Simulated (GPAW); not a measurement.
Si:

```
Si
1.0
     2.48812    0.00000    0.00000
     0.06860    2.55071    0.00000
     0.08292    1.22505    2.30897
Si
1
Direct
  0.00000 0.00000 0.00000
```

This isn't the form of Si at room conditions, which is diamond.

The cell isn't the ideal one: cell sheared at random, sigma 0.03, atoms nudged by 0.01 Å.

| Property | Result |
| --- | --- |
| Program | GPAW 26.7.0 |
| Task | relaxation of cell and atoms |
| Functional | RPBE |
| Dispersion | D3 |
| Potentials or basis | the program's PAW data sets (release 1.2.1) made for this functional |
| Cutoff | 600 eV |
| Basis | pw |
| k mesh | 8 × 8 × 8 |
| Occupations | fermi-dirac, width 0.05 eV |
| Spin | no spin polarisation |

At the start: pressure 2.1 GPa; volume 14.65 Å³/atom.

Where does the relaxation end?

Over 11 steps the energy falls by 19.1 meV/atom and the volume is 15.04 Å³/atom (+2.6 %); space group P6/mmm (No. 191, to 0.05 Å).

Step by step:
```tsv
step	energy change (eV)	largest force (eV/Å)	pressure (GPa)	volume (Å³)
1	0.0000	0.0000	2.09	14.65
2	-0.0059	0.0000	1.14	14.77
3	-0.0167	0.0000	-0.80	15.12
4	-0.0175	0.0000	-0.32	15.04
5	-0.0178	0.0000	-0.13	15.02
6	-0.0180	0.0000	0.08	15.00
7	-0.0186	0.0000	0.13	15.01
8	-0.0183	0.0000	0.06	15.01
9	-0.0189	0.0000	0.15	15.01
10	-0.0189	0.0000	0.13	15.01
11	-0.0191	0.0000	0.00	15.04
```

Final structure:
```
Si
1.0
     2.45395   -0.03388   -0.02575
     0.03485    2.65787    0.02932
     0.04246    1.30384    2.31888
Si
1
Direct
  0.00000 0.00000 0.00000
```

Caveat: the real-space grid changes only in steps as the cell moves; pairwise dispersion overbinds metals, which lowers pressure and volume.

The RPBE+D3 cell relaxation behind this took 2.4 min on one thread of Arm Neoverse V1. The host was shared with other jobs, which can slow a run.
